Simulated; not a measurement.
**Molecular dynamics of Cs6Tl2F11, charge +1**

The input (input.yaml):

```yaml
accuracy: low
crystal:
  lattice:
    - [6.9258, 0.0, 0.0]
    - [0.0, 6.9258, 0.0]
    - [0.0, 0.0, 9.8328]
  atoms:
    - { symbol: Cs, position: [0.0, 0.0, 0.5] }
    - { symbol: Cs, position: [0.0, 0.5, 0.25] }
    - { symbol: Cs, position: [0.5, 0.0, 0.25] }
    - { symbol: Tl, position: [0.0, 0.0, 0.0] }
    - { symbol: F, position: [0.29, 0.0, 0.0] }
    - { symbol: F, position: [0.0, 0.29, 0.0] }
    - { symbol: F, position: [0.71, 0.0, 0.0] }
    - { symbol: F, position: [0.0, 0.71, 0.0] }
    - { symbol: F, position: [0.0, 0.0, 0.21] }
    - { symbol: F, position: [0.0, 0.0, 0.79] }
    - { symbol: Cs, position: [0.5, 0.5, 0.0] }
    - { symbol: Cs, position: [0.5, 0.0, 0.75] }
    - { symbol: Cs, position: [0.0, 0.5, 0.75] }
    - { symbol: Tl, position: [0.5, 0.5, 0.5] }
    - { symbol: F, position: [0.5, 0.79, 0.5] }
    - { symbol: F, position: [0.21, 0.5, 0.5] }
    - { symbol: F, position: [0.5, 0.21, 0.5] }
    - { symbol: F, position: [0.5, 0.5, 0.71] }
    - { symbol: F, position: [0.5, 0.5, 0.29] }
total_charge: 1
basis:
  ecutwfc: 420.0
kpoints:
  mp_grid: { grid: [2, 2, 1] }
hamiltonian:
  xc: pbesol
scf:
  occupations: { method: fermi_dirac, width: 0.05 }
  lower_state_search: "off"
md:
  timestep: 2
  n_steps: 290
  ensemble: nve
  temperature: 1800.0
  initial_velocities: maxwell_boltzmann
  seed: 149154
```

Launched with:

```bash
$ dft run input.yaml --threads 2 --pin off --max-ram 5120MiB --backend cpu --events-out ev --progress --plain --runs-dir out
```

It starts from an unrelaxed structure (largest force component 3.01 eV/Å).

Output, in part (step lines):

```
md step     0: t =     0.00 fs  T =  1800.0 K  F+E_penalty+E_count = -64927.37417519 eV  E_kin = 4.188024 eV  conserved = -64923.18615123 eV  (12 SCF iters)
md step     1: t =     2.00 fs  T =  1740.6 K  F+E_penalty+E_count = -64927.23579885 eV  E_kin = 4.049842 eV  conserved = -64923.18595700 eV  (10 SCF iters)
md step     2: t =     4.00 fs  T =  1700.5 K  F+E_penalty+E_count = -64927.14198879 eV  E_kin = 3.956617 eV  conserved = -64923.18537201 eV  (9 SCF iters)
md step     3: t =     6.00 fs  T =  1685.6 K  F+E_penalty+E_count = -64927.10604565 eV  E_kin = 3.921755 eV  conserved = -64923.18429109 eV  (9 SCF iters)
md step     4: t =     8.00 fs  T =  1702.7 K  F+E_penalty+E_count = -64927.14521963 eV  E_kin = 3.961713 eV  conserved = -64923.18350707 eV  (10 SCF iters)
md step     5: t =    10.00 fs  T =  1755.5 K  F+E_penalty+E_count = -64927.26888853 eV  E_kin = 4.084597 eV  conserved = -64923.18429170 eV  (6 SCF iters)
md step     6: t =    12.00 fs  T =  1837.0 K  F+E_penalty+E_count = -64927.46119404 eV  E_kin = 4.274087 eV  conserved = -64923.18710747 eV  (5 SCF iters)
md step     7: t =    14.00 fs  T =  1927.5 K  F+E_penalty+E_count = -64927.67557092 eV  E_kin = 4.484694 eV  conserved = -64923.19087643 eV  (5 SCF iters)
[... lines left out ...]
md step   290: t =   580.00 fs  T =   870.8 K  F+E_penalty+E_count = -64925.20943653 eV  E_kin = 2.026062 eV  conserved = -64923.18337476 eV  (10 SCF iters)
```

The steps, from the saved trajectory:

```json
{"time (fs)": "0.0", "T (K)": "1800", "potential energy less start (eV)": "0.000", "conserved less start (meV/atom)": "0.00"}
{"time (fs)": "18.0", "T (K)": "2037", "potential energy less start (eV)": "-0.561", "conserved less start (meV/atom)": "-0.46"}
{"time (fs)": "36.0", "T (K)": "1324", "potential energy less start (eV)": "1.113", "conserved less start (meV/atom)": "0.26"}
{"time (fs)": "54.0", "T (K)": "1798", "potential energy less start (eV)": "0.000", "conserved less start (meV/atom)": "-0.17"}
{"time (fs)": "72.0", "T (K)": "1353", "potential energy less start (eV)": "1.045", "conserved less start (meV/atom)": "0.26"}
{"time (fs)": "90.0", "T (K)": "1630", "potential energy less start (eV)": "0.393", "conserved less start (meV/atom)": "-0.13"}
{"time (fs)": "108.0", "T (K)": "835", "potential energy less start (eV)": "2.248", "conserved less start (meV/atom)": "0.19"}
{"time (fs)": "126.0", "T (K)": "1006", "potential energy less start (eV)": "1.850", "conserved less start (meV/atom)": "0.08"}
{"time (fs)": "144.0", "T (K)": "1117", "potential energy less start (eV)": "1.590", "conserved less start (meV/atom)": "-0.02"}
{"time (fs)": "162.0", "T (K)": "1273", "potential energy less start (eV)": "1.225", "conserved less start (meV/atom)": "-0.09"}
{"time (fs)": "180.0", "T (K)": "1204", "potential energy less start (eV)": "1.389", "conserved less start (meV/atom)": "0.07"}
{"time (fs)": "198.0", "T (K)": "1178", "potential energy less start (eV)": "1.449", "conserved less start (meV/atom)": "0.07"}
{"time (fs)": "216.0", "T (K)": "1631", "potential energy less start (eV)": "0.393", "conserved less start (meV/atom)": "0.01"}
{"time (fs)": "234.0", "T (K)": "1618", "potential energy less start (eV)": "0.424", "conserved less start (meV/atom)": "0.06"}
{"time (fs)": "252.0", "T (K)": "1812", "potential energy less start (eV)": "-0.030", "conserved less start (meV/atom)": "-0.15"}
{"time (fs)": "270.0", "T (K)": "1465", "potential energy less start (eV)": "0.782", "conserved less start (meV/atom)": "0.14"}
{"time (fs)": "288.0", "T (K)": "1521", "potential energy less start (eV)": "0.653", "conserved less start (meV/atom)": "0.14"}
{"time (fs)": "306.0", "T (K)": "1738", "potential energy less start (eV)": "0.145", "conserved less start (meV/atom)": "0.10"}
{"time (fs)": "324.0", "T (K)": "1782", "potential energy less start (eV)": "0.041", "conserved less start (meV/atom)": "-0.04"}
{"time (fs)": "342.0", "T (K)": "1300", "potential energy less start (eV)": "1.166", "conserved less start (meV/atom)": "0.12"}
{"time (fs)": "360.0", "T (K)": "1255", "potential energy less start (eV)": "1.270", "conserved less start (meV/atom)": "0.12"}
{"time (fs)": "378.0", "T (K)": "1667", "potential energy less start (eV)": "0.308", "conserved less start (meV/atom)": "-0.07"}
{"time (fs)": "396.0", "T (K)": "1690", "potential energy less start (eV)": "0.256", "conserved less start (meV/atom)": "0.00"}
{"time (fs)": "414.0", "T (K)": "1421", "potential energy less start (eV)": "0.886", "conserved less start (meV/atom)": "0.24"}
{"time (fs)": "432.0", "T (K)": "1747", "potential energy less start (eV)": "0.122", "conserved less start (meV/atom)": "-0.04"}
{"time (fs)": "450.0", "T (K)": "1570", "potential energy less start (eV)": "0.537", "conserved less start (meV/atom)": "0.12"}
{"time (fs)": "468.0", "T (K)": "1639", "potential energy less start (eV)": "0.371", "conserved less start (meV/atom)": "-0.11"}
{"time (fs)": "486.0", "T (K)": "1843", "potential energy less start (eV)": "-0.102", "conserved less start (meV/atom)": "-0.13"}
{"time (fs)": "504.0", "T (K)": "1625", "potential energy less start (eV)": "0.410", "conserved less start (meV/atom)": "0.16"}
{"time (fs)": "522.0", "T (K)": "1777", "potential energy less start (eV)": "0.052", "conserved less start (meV/atom)": "-0.02"}
{"time (fs)": "540.0", "T (K)": "1622", "potential energy less start (eV)": "0.414", "conserved less start (meV/atom)": "0.02"}
{"time (fs)": "558.0", "T (K)": "1180", "potential energy less start (eV)": "1.445", "conserved less start (meV/atom)": "0.11"}
{"time (fs)": "576.0", "T (K)": "843", "potential energy less start (eV)": "2.231", "conserved less start (meV/atom)": "0.16"}
```

The run went to its last step. The conserved energy stayed within 0.46 meV per atom of its start (net change 0.15 meV per atom), so the integration is sound. A run of 0.58 ps of so small a system gives no equilibrium averages. Limits of this set-up: coarse k mesh, low accuracy level, charged cell in a uniform background, uncorrected.

Mean squared displacements from the first frame to the last, about the centre of mass: Cs 0.54 Å², Tl 0.37 Å², F 3.09 Å².

Last frame:

```xyz
19
Lattice="6.9258 0.0000 0.0000 0.0000 6.9258 0.0000 0.0000 0.0000 9.8328" Properties=species:S:1:pos:R:3
Cs -0.011 0.104 5.089
Cs 0.320 2.599 2.606
Cs 3.383 0.694 1.896
Tl -0.770 -0.196 0.041
F 1.270 -0.784 -0.497
F 1.540 1.774 0.563
F 4.893 1.360 -0.320
F -0.774 4.221 -0.184
F -1.228 -0.067 2.353
F -1.452 -0.883 7.878
Cs 3.299 4.135 0.258
Cs 3.209 0.287 7.178
Cs 0.876 3.534 7.491
Tl 3.690 3.229 4.954
F 1.865 4.545 4.934
F 3.376 3.557 2.772
F 4.209 1.143 4.827
F 4.171 2.572 7.019
F 5.399 4.698 4.667
```

Time of the run: 17 min on 2 threads of Arm Neoverse V2, on a shared host, peak memory 1 GiB.
